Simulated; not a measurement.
# YSbS5: from a guess to a relaxed structure, part 2 of 4

Aim: relax a trial structure of YSbS5 and see where it ends.

DFT PBE, scalar-relativistic, plane waves, PAW.

### Step 3. Rough relaxation on the coarse mesh

The input, input.yaml:

```yaml
crystal:
  lattice:
    - [4.45566924, 0.0, 0.0]
    - [0.0, 4.45566924, 0.0]
    - [0.0, 0.0, 8.00287527]
  atoms:
    - { symbol: "Y", position: [0.0, 0.0, 0.5] }
    - { symbol: Sb, position: [0.5, 0.5, 0.0] }
    - { symbol: S, position: [0.0, 0.0, 0.0] }
    - { symbol: S, position: [0.5, 0.0, 0.70299399] }
    - { symbol: S, position: [0.0, 0.5, 0.70299399] }
    - { symbol: S, position: [0.5, 0.0, 0.29700601] }
    - { symbol: S, position: [0.0, 0.5, 0.29700601] }
basis:
  ecutwfc: 420
kpoints:
  mp_grid: { grid: [4, 4, 2] }
hamiltonian:
  xc: pbe
scf:
  occupations: { method: gaussian, width: 0.1 }
  lower_state_search: "off"
output:
  forces: true
  stress: true
  eigenvalues: true
relax:
  adjacent_minimum: "off"
  f_tol: 0.04
  max_steps: 70
  cell: { stress_tol: 0.4 }
```

Run with:

```console
$ dft run input.yaml --threads 1 --pin off --max-ram 2048MiB --backend cpu --events-out ev --progress --plain --runs-dir out
```

What it wrote:

```text
Warning: RAYON_NUM_THREADS=1 ignored (pool sized by the plan → 1); use --threads N
Engine: dft, x86_64-unknown-linux-gnu
Pseudopotentials: kind: paw
Pseudopotential: Y, paw, valence charge 11, recommended cutoff 420 eV (normal), Y.paw
Pseudopotential: Sb, paw, valence charge 15, recommended cutoff 420 eV (normal), Sb.paw
Pseudopotential: S, paw, valence charge 6, recommended cutoff 420 eV (normal), S.paw
Functional definition: PBE
  parameter kappa = 0.804
  parameter beta = 0.06672455060314922
  exchange = pbe_x(kappa = kappa, mu = beta*pi^2/3)
  correlation = pbe_c(beta = beta)
Crystal: 7 atoms, lattice volume = 158.881 Å³
Basis set: ecut = 420 eV, 3123 PW (Γ), exchange–correlation on 60×60×108 points (8 copies of the dense FFT grid, shifted against one another)
Bands: 35, of which v1, the nominal top of the filled ones, is band 28 counted from 1 (27 counted from 0)
Symmetry: 16 space group operations
Space group: P4/mmm (ITA 123), of the structure as read, at distance tolerance 5.4e-5 Å
k-points: 12 of 32
Non-local potential: Y, projectors of the file, l = 0: 3, l = 1: 2, l = 2: 2, l = 3: 1
Non-local potential: Sb, projectors of the file, l = 0: 2, l = 1: 2, l = 2: 2, l = 3: 2
Non-local potential: S, projectors of the file, l = 0: 2, l = 1: 2, l = 2: 2
PAW form: soft (Blöchl's): semilocal exchange-correlation on the pseudo side does not see the compensation charge
PAW one-centre angular grid: Y, 590 points (default); XC on 64 Gauss nodes
PAW one-centre angular grid: Sb, 590 points (default); XC on 64 Gauss nodes
PAW one-centre angular grid: S, 110 points (default); XC on 64 Gauss nodes
Initial density: superposition of atomic densities (neutral atoms: chi_scale 0, normalization atom), corrected by the library's trained network
Initial wavefunctions: pseudopotential atomic-orbital guess
Functional: x = pbe(κ = 0.804, μ = 0.2195149727645171), c = pbe(β = 0.06672455060314922)
SCF iter   1: F=—  HF=-14844.112101 eV  |F-HF|=—  |Δ(HF+E_count)|=         —  Δρ=9.62e-3  dr2=1.94e-1  ethr=1.77e-3  ⟨swp⟩=6.2  Hψ=1712  notcnv=0
preconditioner: auto → LDOS  [metal: Δε(μ)=0.063 eV  Ē_g=7.104 eV  σ=0.100 eV  W_gap=0.33  n_scr=36 (ndim 8)  ℏωp=18.2 eV  f_vac=0.010  D(μ)=4.77/eV (n_scr^D=36)  β→1.0]
SCF iter   2: F=—  HF=-14844.120046 eV  |F-HF|=—  |Δ(HF+E_count)|=   7.95e-3  Δρ=1.38e-2  dr2=5.76e-1  ethr=3.47e-4  ⟨swp⟩=2.2  Hψ=799  notcnv=0  defer=9  recentre
preconditioner: auto → Kerker (q_TF=auto, 2.293 Å⁻¹)  [metal: Δε(μ)=0.012 eV  Ē_g=7.055 eV  σ=0.100 eV  W_gap=0.06  n_scr=36 (ndim 8)  ℏωp=18.2 eV  f_vac=0.010  D(μ)=10.00/eV (n_scr^D=108)  β→0.5]
SCF iter   3: F=—  HF=-14844.066678 eV  |F-HF|=—  |Δ(HF+E_count)|=   5.34e-2  Δρ=3.40e-3  dr2=2.67e-2  ethr=3.47e-4  ⟨swp⟩=2.0  Hψ=647  notcnv=0  defer=9
SCF iter   4: F=—  HF=-14844.062500 eV  |F-HF|=—  |Δ(HF+E_count)|=   4.18e-3  Δρ=4.98e-4  dr2=4.61e-4  ethr=4.77e-5  ⟨swp⟩=1.5  Hψ=468  notcnv=0  defer=6
SCF iter   5: F=—  HF=-14844.062680 eV  |F-HF|=—  |Δ(HF+E_count)|=   1.80e-4  Δρ=3.49e-4  dr2=3.06e-4  ethr=8.23e-7  ⟨swp⟩=2.0  Hψ=641  notcnv=0  defer=6
SCF iter   6: F=—  HF=-14844.062653 eV  |F-HF|=—  |Δ(HF+E_count)|=   2.70e-5  Δρ=1.27e-4  dr2=4.17e-5  ethr=5.47e-7  ⟨swp⟩=1.0  Hψ=403  notcnv=0  defer=6
SCF iter   7: F=—  HF=-14844.063015 eV  |F-HF|=—  |Δ(HF+E_count)|=   3.62e-4  Δρ=1.78e-5  dr2=1.62e-6  ethr=7.45e-8  ⟨swp⟩=1.2  Hψ=420  notcnv=0  defer=4
SCF iter   8: F=—  HF=-14844.063016 eV  |F-HF|=—  |Δ(HF+E_count)|=   3.69e-7  Δρ=4.80e-6  dr2=1.04e-7  ethr=2.89e-9  ⟨swp⟩=2.2  Hψ=500  notcnv=0  defer=4
SCF iter   9: F=-14844.063016 eV  HF=-14844.063016 eV  |F-HF|=3.95e-9  |Δ(HF+E_count)|=   6.42e-8  Δρ=1.95e-6  dr2=1.10e-8  ethr=1.79e-10  ⟨swp⟩=8.8  Hψ=1775  notcnv=0
SCF 1 converged in 9 iterations: F = -14844.063016 eV  dr2 = 1.10e-8
relax step   1: F+E_penalty+E_count = -14844.06301566 eV  Δ(F+E_penalty+E_count) = +0.000e0 eV  max|allowed force component| = 5.392e-1 eV/Å  Δτ_max = 0.0000 Å  P = -3.020 GPa  Ω = 158.881 Å³  (9 SCF iters, dr2 threshold 1.00e-7 eV, accepted)
Crystal: 7 atoms, lattice volume = 145.837 Å³
Basis set: ecut = 420 eV, 2851 PW (Γ), exchange–correlation on 60×60×108 points (8 copies of the dense FFT grid, shifted against one another)
Initial density: handed on by an earlier stage of this run
Initial wavefunctions: those handed on with the density
iter 1 solved again at ethr=4.88e-4 eV; its pass at ethr=3.10e-3 eV (dr2=2.73e-1 eV) is discarded
SCF iter   1: F=—  HF=-14844.441085 eV  |F-HF|=—  |Δ(HF+E_count)|=         —  Δρ=1.10e-2  dr2=2.72e-1  ethr=4.88e-4  ⟨swp⟩=1.0  Hψ=2148  notcnv=0
preconditioner: auto → Kerker (q_TF=auto, 2.326 Å⁻¹)  [metal: Δε(μ)=0.006 eV  Ē_g=7.527 eV  σ=0.100 eV  W_gap=0.03  n_scr=36 (ndim 8)  ℏωp=19.0 eV  f_vac=0.009  D(μ)=10.86/eV (n_scr^D=132)]
SCF iter   2: F=—  HF=-14844.417718 eV  |F-HF|=—  |Δ(HF+E_count)|=   2.34e-2  Δρ=4.55e-3  dr2=5.18e-2  ethr=4.86e-4  ⟨swp⟩=1.0  Hψ=420  notcnv=0
SCF iter   3: F=—  HF=-14844.413328 eV  |F-HF|=—  |Δ(HF+E_count)|=   4.39e-3  Δρ=1.33e-3  dr2=6.25e-3  ethr=9.25e-5  ⟨swp⟩=1.4  Hψ=452  notcnv=0
SCF iter   4: F=—  HF=-14844.413404 eV  |F-HF|=—  |Δ(HF+E_count)|=   7.63e-5  Δρ=3.62e-4  dr2=4.30e-4  ethr=1.12e-5  ⟨swp⟩=2.2  Hψ=518  notcnv=0
SCF iter   5: F=—  HF=-14844.414054 eV  |F-HF|=—  |Δ(HF+E_count)|=   6.50e-4  Δρ=7.93e-5  dr2=1.99e-5  ethr=7.68e-7  ⟨swp⟩=2.3  Hψ=593  notcnv=0
SCF iter   6: F=—  HF=-14844.414064 eV  |F-HF|=—  |Δ(HF+E_count)|=   9.43e-6  Δρ=2.83e-5  dr2=3.75e-6  ethr=3.55e-8  ⟨swp⟩=2.4  Hψ=627  notcnv=0
SCF iter   7: F=-14844.414066 eV  HF=-14844.414066 eV  |F-HF|=4.76e-8  |Δ(HF+E_count)|=   2.40e-6  Δρ=1.14e-5  dr2=6.55e-7  ethr=1.25e-9  ⟨swp⟩=3.7  Hψ=1691  notcnv=0
SCF 2 converged in 7 iterations: F = -14844.414066 eV  dr2 = 6.55e-7
relax step   2: F+E_penalty+E_count = -14844.41406595 eV  Δ(F+E_penalty+E_count) = -3.511e-1 eV  max|allowed force component| = 6.525e-2 eV/Å  Δτ_max = 0.1641 Å  P = +0.560 GPa  Ω = 145.837 Å³  energy of the carried Pulay correction = +7.895e-4 eV  (7 SCF iters, dr2 threshold 7.00e-7 eV, accepted)
Crystal: 7 atoms, lattice volume = 145.103 Å³
Basis set: ecut = 420 eV, 2799 PW (Γ), exchange–correlation on 60×60×108 points (8 copies of the dense FFT grid, shifted against one another)
iter 1 solved again at ethr=5.40e-4 eV; its pass at ethr=3.10e-3 eV (dr2=3.02e-1 eV) is discarded
SCF iter   1: F=—  HF=-14844.611305 eV  |F-HF|=—  |Δ(HF+E_count)|=         —  Δρ=8.80e-3  dr2=3.01e-1  ethr=5.40e-4  ⟨swp⟩=1.0  Hψ=2308  notcnv=0
preconditioner: auto → Kerker (q_TF=auto, 2.328 Å⁻¹)  [metal: Δε(μ)=0.089 eV  Ē_g=7.614 eV  σ=0.100 eV  W_gap=0.47  n_scr=38 (ndim 8)  ℏωp=19.0 eV  f_vac=0.010  D(μ)=3.91/eV (n_scr^D=28)]
SCF iter   2: F=—  HF=-14844.582722 eV  |F-HF|=—  |Δ(HF+E_count)|=   2.86e-2  Δρ=4.76e-3  dr2=1.05e-1  ethr=5.38e-4  ⟨swp⟩=1.0  Hψ=420  notcnv=0
SCF iter   3: F=—  HF=-14844.569041 eV  |F-HF|=—  |Δ(HF+E_count)|=   1.37e-2  Δρ=1.13e-3  dr2=2.21e-3  ethr=1.87e-4  ⟨swp⟩=1.8  Hψ=431  notcnv=0
SCF iter   4: F=—  HF=-14844.568853 eV  |F-HF|=—  |Δ(HF+E_count)|=   1.87e-4  Δρ=7.06e-4  dr2=2.27e-3  ethr=3.94e-6  ⟨swp⟩=2.0  Hψ=653  notcnv=0
SCF iter   5: F=—  HF=-14844.568630 eV  |F-HF|=—  |Δ(HF+E_count)|=   2.23e-4  Δρ=1.44e-4  dr2=6.15e-5  ethr=3.94e-6  ⟨swp⟩=1.6  Hψ=419  notcnv=0
SCF iter   6: F=—  HF=-14844.569108 eV  |F-HF|=—  |Δ(HF+E_count)|=   4.78e-4  Δρ=3.05e-5  dr2=4.94e-6  ethr=1.10e-7  ⟨swp⟩=2.1  Hψ=538  notcnv=0
SCF iter   7: F=-14844.569109 eV  HF=-14844.569109 eV  |F-HF|=1.56e-7  |Δ(HF+E_count)|=   1.00e-6  Δρ=1.11e-5  dr2=4.61e-7  ethr=1.25e-9  ⟨swp⟩=7.2  Hψ=1688  notcnv=0
SCF 3 converged in 7 iterations: F = -14844.569109 eV  dr2 = 4.61e-7
relax step   3: F+E_penalty+E_count = -14844.56910910 eV  Δ(F+E_penalty+E_count) = -1.550e-1 eV  max|allowed force component| = 4.485e-1 eV/Å  Δτ_max = 0.0176 Å  P = +0.127 GPa  Ω = 145.103 Å³  energy of the carried Pulay correction = +8.360e-4 eV  (7 SCF iters, dr2 threshold 7.00e-7 eV, accepted)
[... from here on, the SCF cycles and remarks between the steps are left out ...]
relax step   4: F+E_penalty+E_count = -14844.99786761 eV  Δ(F+E_penalty+E_count) = -4.288e-1 eV  max|allowed force component| = 1.879e-1 eV/Å  Δτ_max = 0.0574 Å  P = +1.429 GPa  Ω = 141.591 Å³  energy of the carried Pulay correction = +1.061e-3 eV  (6 SCF iters, dr2 threshold 7.00e-7 eV, accepted)
relax step   5: F+E_penalty+E_count = -14845.24630536 eV  Δ(F+E_penalty+E_count) = -2.484e-1 eV  max|allowed force component| = 9.839e-2 eV/Å  Δτ_max = 0.0362 Å  P = +1.538 GPa  Ω = 141.561 Å³  energy of the carried Pulay correction = +1.063e-3 eV  (6 SCF iters, dr2 threshold 7.00e-7 eV, accepted)
relax step   6: F+E_penalty+E_count = -14845.41703481 eV  Δ(F+E_penalty+E_count) = -1.707e-1 eV  max|allowed force component| = 7.928e-2 eV/Å  Δτ_max = 0.0499 Å  P = +1.021 GPa  Ω = 144.402 Å³  energy of the carried Pulay correction = +8.806e-4 eV  (7 SCF iters, dr2 threshold 7.00e-7 eV, accepted)
relax step   7: F+E_penalty+E_count = -14845.49725472 eV  Δ(F+E_penalty+E_count) = -8.022e-2 eV  max|allowed force component| = 4.523e-2 eV/Å  Δτ_max = 0.0670 Å  P = +0.591 GPa  Ω = 148.669 Å³  energy of the carried Pulay correction = +6.124e-4 eV  (9 SCF iters, dr2 threshold 7.00e-7 eV, accepted)
relax step   8: F+E_penalty+E_count = -14845.50791484 eV  Δ(F+E_penalty+E_count) = -1.066e-2 eV  max|allowed force component| = 2.068e-2 eV/Å  Δτ_max = 0.0174 Å  P = +0.455 GPa  Ω = 150.104 Å³  energy of the carried Pulay correction = +5.239e-4 eV  (7 SCF iters, dr2 threshold 7.00e-7 eV, accepted)
relax step   9: F+E_penalty+E_count = -14845.46609488 eV  Δ(F+E_penalty+E_count) = +4.182e-2 eV  max|allowed force component| = 1.668e-2 eV/Å  Δτ_max = 0.0370 Å  P = -2.088 GPa  Ω = 157.780 Å³  energy of the carried Pulay correction = +6.413e-5 eV  (8 SCF iters, dr2 threshold 7.00e-7 eV, rejected (line search))
relax step  10: F+E_penalty+E_count = -14845.51034521 eV  Δ(F+E_penalty+E_count) = -2.430e-3 eV  max|allowed force component| = 1.815e-3 eV/Å  Δτ_max = 0.0053 Å  P = +0.029 GPa  Ω = 151.212 Å³  energy of the carried Pulay correction = +4.561e-4 eV  (9 SCF iters, accepted)
relax step  11: F+E_penalty+E_count = -14845.55827118 eV  Δ(F+E_penalty+E_count) = -4.793e-2 eV  max|allowed force component| = 1.988e-5 eV/Å  Δτ_max = 0.0000 Å  P = +0.464 GPa  Ω = 151.212 Å³  stress off target by 1.29e0 GPa  SCF on the basis re-selected at this cell (its energy is not comparable with the rows above)  (6 SCF iters)
relax step  12: F+E_penalty+E_count = -14845.57934750 eV  Δ(F+E_penalty+E_count) = -2.108e-2 eV  max|allowed force component| = 1.251e-2 eV/Å  Δτ_max = 0.0248 Å  P = +0.278 GPa  Ω = 153.575 Å³  energy of the carried Pulay correction = -1.496e-4 eV  (7 SCF iters, dr2 threshold 7.00e-7 eV, accepted)
relax step  13: F+E_penalty+E_count = -14845.62229007 eV  Δ(F+E_penalty+E_count) = -4.294e-2 eV  max|allowed force component| = 2.613e-2 eV/Å  Δτ_max = 0.0383 Å  P = +0.300 GPa  Ω = 156.561 Å³  energy of the carried Pulay correction = -3.309e-4 eV  (8 SCF iters, dr2 threshold 7.00e-7 eV, accepted)
relax step  14: F+E_penalty+E_count = -14845.68268922 eV  Δ(F+E_penalty+E_count) = -6.040e-2 eV  max|allowed force component| = 3.711e-2 eV/Å  Δτ_max = 0.0532 Å  P = +0.618 GPa  Ω = 160.534 Å³  energy of the carried Pulay correction = -5.643e-4 eV  (8 SCF iters, dr2 threshold 7.00e-7 eV, accepted)
relax step  15: F+E_penalty+E_count = -14845.71170571 eV  Δ(F+E_penalty+E_count) = -2.902e-2 eV  max|allowed force component| = 4.778e-2 eV/Å  Δτ_max = 0.0358 Å  P = +0.252 GPa  Ω = 165.533 Å³  energy of the carried Pulay correction = -8.580e-4 eV  (7 SCF iters, dr2 threshold 7.00e-7 eV, accepted)
relax step  16: F+E_penalty+E_count = -14845.71882035 eV  Δ(F+E_penalty+E_count) = -7.115e-3 eV  max|allowed force component| = 6.665e-3 eV/Å  Δτ_max = 0.0341 Å  P = -0.097 GPa  Ω = 169.987 Å³  energy of the carried Pulay correction = -1.123e-3 eV  (7 SCF iters, dr2 threshold 1.43e-7 eV, accepted)
Basis set: ecut = 420 eV, 3367 PW (Γ), exchange–correlation on 54×54×160 points (8 copies of the dense FFT grid, shifted against one another)
iter 1 solved again at ethr=1.45e-7 eV; its pass at ethr=3.10e-3 eV (dr2=8.14e-5 eV) is discarded
SCF iter   1: F=—  HF=-14845.726821 eV  |F-HF|=—  |Δ(HF+E_count)|=         —  Δρ=1.95e-4  dr2=1.10e-5  ethr=1.45e-7  ⟨swp⟩=3.4  Hψ=2950  notcnv=0
preconditioner: auto → Resta (q_TF=auto, 2.267 Å⁻¹)  ε∞=5.9  [insulator: Δε(μ)=0.129 eV  Ē_g=7.939 eV  σ=0.100 eV  W_gap=0.51  n_scr=28 (ndim 8)  ℏωp=17.6 eV  f_vac=0.005  D(μ)=4.86/eV (n_scr^D=28)  ε∞_Penn≈5.9]
SCF iter   2: F=—  HF=-14845.727109 eV  |F-HF|=—  |Δ(HF+E_count)|=   2.88e-4  Δρ=1.03e-4  dr2=2.67e-6  ethr=1.97e-8  ⟨swp⟩=2.1  Hψ=606  notcnv=0
SCF iter   3: F=—  HF=-14845.727124 eV  |F-HF|=—  |Δ(HF+E_count)|=   1.57e-5  Δρ=1.07e-5  dr2=2.82e-7  ethr=4.76e-9  ⟨swp⟩=2.0  Hψ=723  notcnv=0
SCF iter   4: F=—  HF=-14845.727125 eV  |F-HF|=—  |Δ(HF+E_count)|=   1.46e-7  Δρ=2.70e-6  dr2=1.20e-8  ethr=5.04e-10  ⟨swp⟩=2.0  Hψ=480  notcnv=0
iter 5 did not close the SCF: its close was put off for the readings that it lacked (scf_convergence_deferred on its scf_iter line)
SCF iter   5: F=-14845.727125 eV  HF=-14845.727125 eV  |F-HF|=1.01e-9  |Δ(HF+E_count)|=   5.59e-9  Δρ=6.52e-7  dr2=1.77e-9  ethr=2.15e-11  ⟨swp⟩=2.0  Hψ=578  notcnv=0
SCF iter   6: F=-14845.727125 eV  HF=-14845.727125 eV  |F-HF|=1.64e-11  |Δ(HF+E_count)|=  5.09e-11  Δρ=1.41e-7  dr2=4.30e-11  ethr=3.16e-12  ⟨swp⟩=3.1  Hψ=1507  notcnv=0
SCF 17 converged in 6 iterations: F = -14845.727125 eV  dr2 = 4.30e-11
relax step  17: F+E_penalty+E_count = -14845.72712462 eV  Δ(F+E_penalty+E_count) = -8.304e-3 eV  max|allowed force component| = 6.577e-3 eV/Å  Δτ_max = 0.0000 Å  P = -0.012 GPa  Ω = 169.987 Å³  stress off target by 2.67e-1 GPa  SCF on the basis re-selected at this cell (its energy is not comparable with the rows above)  (6 SCF iters)
basis re-selected at this cell: Δ(F+E_penalty+E_count) = -8.304e-3 eV, ΔP = +0.084 GPa vs the last step (what re-selecting the basis moved, of the pressure what is left beyond the Pulay correction that the steps carried, after the strain that the cell walked since its last selection, with what the two solves' SCF thresholds leave and, on support functions, any second-order correction that the steps lacked; it is no measure of the basis error at this ecutwfc). The dense FFT grid was sized anew with the basis: this SCF ran on 27×27×80 points, the steps before it on 27×27×72, so part of this shift can come from that change (see relax.cell in the input reference). This SCF's stress stands 2.67e-1 GPa from its target on what of the cell is left free (relax.cell.stress_tol is 4.00e-1 GPa) and its largest allowed force component is 6.58e-3 eV/Å (relax.f_tol is 4.00e-2 eV/Å): within both
SCF converged after 6 iterations
Free energy (F): -14845.727125 eV
Harris-Foulkes:  -14845.727125 eV  (|F-HF|=1.64e-11)
Internal energy: -14845.702854 eV  (E = F + TS)
E sigma→0 (E₀):  -14845.714989 eV
Entropy (-TS):   -0.024270 eV (-3.467 meV/atom)
Fermi energy:    6.793466 eV
--- Per-component energies (eV) ---
  E_band       = -359.307300
  E_kinetic    = 1037.213577
  E_local      = -3281.548897  (includes V_loc(G=0)·N_el)
  E_nonlocal   = 555.223112
  E_hartree    = 1313.475830
  E_xc         = -794.433374
  E_vxc        = -728.514642  (∫ρ·V_xc dr)
  E_paw        = -10399.679860  (= ΣΔE_a)
  E_vpaw       = -568.631913  (= ΣTr[D̂ρ^β])
  E_aug_tail   = 0.000010  (compensation charges beyond the density's cutoff)
  E_ewald      = -3275.953252
  E_smearing   = -0.024270  (= −TS)
  E_closure    = -0.000000  (closes the sum)
  Σ components = -14845.727125   (vs F -14845.727125, Δ=0.00e0)
--- Forces (eV/Å), atoms counted from 1 ---
  atom   1  Y      0.00000000     0.00000000     0.00000000
  atom   2  Sb    -0.00000000     0.00000000     0.00000000
  atom   3  S     -0.00000000    -0.00000000     0.00000000
  atom   4  S      0.00000000     0.00000000    -0.00657667
  atom   5  S     -0.00000000    -0.00000000    -0.00657667
  atom   6  S     -0.00000000    -0.00000000     0.00657667
  atom   7  S      0.00000000     0.00000000     0.00657667
  max |Σ_I F_I| component: 5.20e-18 eV/Å
--- Stress (GPa, compression-positive) ---
       -0.152072       0.000000      -0.000000
        0.000000      -0.152072      -0.000000
       -0.000000      -0.000000       0.267458
  P = ⅓ Tr σ = -0.0122 GPa (-0.122 kbar)
--- Band table (eV; the first three rows and the last of 12) ---
  k-point 0: bands = ["-35.6521", "-22.8543", "-22.8401", "-22.7251", "-22.7251", "-22.7069", "-15.8446", "-15.6403", "-15.6403", "-7.8899", "-7.4478", "-7.4048", "-3.5144", "-3.3065", "0.0236", "1.8687", "2.1385", "2.1385", "2.4372", "2.5753", "2.5753", "2.7882", "2.7882", "3.9930", "4.6942", "6.4043", "7.2643", "8.0753", "8.0753", "8.3300", "8.4958", "8.4958", "10.4020", "10.4441", "10.8784"]
  k-point 1: bands = ["-35.6521", "-22.8543", "-22.8401", "-22.7251", "-22.7251", "-22.7069", "-15.8446", "-15.6403", "-15.6403", "-7.8752", "-7.5290", "-7.3375", "-3.5144", "-3.3065", "0.0298", "1.6159", "2.1330", "2.1330", "2.6010", "2.6010", "2.7674", "2.7674", "3.2642", "3.3258", "4.6962", "6.3970", "7.2820", "8.0754", "8.0754", "8.4607", "8.4963", "8.4963", "10.4442", "10.4980", "11.1564"]
  k-point 2: bands = ["-35.6469", "-22.8480", "-22.8438", "-22.7272", "-22.7249", "-22.7031", "-15.8131", "-15.7498", "-15.6330", "-7.3894", "-7.0344", "-7.0185", "-4.3589", "-4.3168", "-1.8269", "2.3864", "2.6350", "2.7599", "2.9814", "3.0655", "3.2190", "3.3426", "4.2408", "4.3281", "4.6485", "5.5263", "6.5680", "6.6736", "6.8280", "7.1208", "7.4369", "8.4070", "9.1582", "9.2868", "10.4501"]
  k-point 11: bands = ["-35.6314", "-22.8584", "-22.8281", "-22.7289", "-22.7289", "-22.6935", "-15.8341", "-15.8341", "-15.7247", "-5.7254", "-5.6577", "-5.6577", "-5.4394", "-5.4394", "-1.7408", "0.1863", "0.5145", "0.5145", "0.6836", "0.9909", "1.0176", "4.1911", "4.1911", "4.4452", "4.4452", "4.7807", "6.8069", "7.9113", "8.7754", "9.4712", "9.8601", "9.9030", "11.2765", "11.7056", "11.7056"]
--- Relaxed structure (15 steps of the walk, 14 accepted, 2 SCFs on fresh bases) ---
  F+E_penalty+E_count = -14845.72712462 eV   max|allowed force component| = 6.577e-3 eV/Å   (the final SCF, on the basis selected at the relaxed cell)
  cell:  # Å, volume = 169.9873 Å³
    - [3.8377406720683545, -9.090452101930913e-33, -1.6240677405659312e-33]
    - [-6.555424064791137e-33, 3.837740672068355, -9.506355139274158e-34]
    - [-4.6243708468656455e-33, -1.707446633806565e-33, 11.541579156621756]
  atoms:
    - { symbol: Y, position: [-5.01096638933722e-33, -1.0340535255658422e-33, 0.5] }
    - { symbol: Sb, position: [0.5, 0.5, 1.2386430179874977e-19] }
    - { symbol: S, position: [3.399771874831518e-34, 1.157044869789314e-33, 1.2386430179875013e-19] }
    - { symbol: S, position: [0.5, -1.1868580295187141e-33, 0.673279157874716] }
    - { symbol: S, position: [2.833992087549307e-33, 0.5, 0.673279157874716] }
    - { symbol: S, position: [0.5, -1.1868580295187141e-33, 0.3267208421252839] }
    - { symbol: S, position: [1.7857998927278045e-33, 0.5, 0.32672084212528385] }
```

Run time: 88 s. Hardware: 1 thread of Intel Xeon Platinum 8259CL at 2.50GHz (Skylake/Cascade Lake), shared host; peak memory 0.51 GiB.

The steps of the relaxation:

```
step  E - E(step 1) (eV/cell)  largest force component (eV/Å)  pressure (GPa)  volume (Å³)
   1                   0.0000                          0.5392           -3.02       158.88
   2                  -0.3510                          0.0652            0.56       145.84
   3                  -0.5061                          0.4485            0.13       145.10
   4                  -0.9349                          0.1879            1.43       141.59
   5                  -1.1833                          0.0984            1.54       141.56
   6                  -1.3540                          0.0793            1.02       144.40
   7                  -1.4342                          0.0452            0.59       148.67
   8                  -1.4449                          0.0207            0.45       150.10
   9                  -1.4031                          0.0167           -2.09       157.78
  10                  -1.4473                          0.0018            0.03       151.21
  11                  -1.4953                          0.0000            0.46       151.21
  12                  -1.5163                          0.0125            0.28       153.57
  13                  -1.5593                          0.0261            0.30       156.56
  14                  -1.6197                          0.0371            0.62       160.53
  15                  -1.6487                          0.0478            0.25       165.53
  16                  -1.6558                          0.0067           -0.10       169.99
  17                  -1.6641                          0.0066           -0.01       169.99
```

Step 1 is the start. Steps 11, 17 each repeat the geometry before them on a plane-wave basis chosen anew, so the energy can jump there without any move. Step 9 was tried and not accepted.

|  | before | after | change |
| --- | --- | --- | --- |
| a (Å) | 4.456 | 3.838 | -13.9 % |
| b (Å) | 4.456 | 3.838 | -13.9 % |
| c (Å) | 8.003 | 11.542 | +44.2 % |
| volume (Å³/atom) | 22.70 | 24.28 | +7.0 % |
| shortest distance (Å) | 2.757 | 2.714 | -1.6 % |
| space group (0.01 Å) | P4/mmm | P4/mmm | same |

Forces and stress were held to the start's 16 operations: a distortion of lower symmetry was not tested.

[end of part 2 of 4]
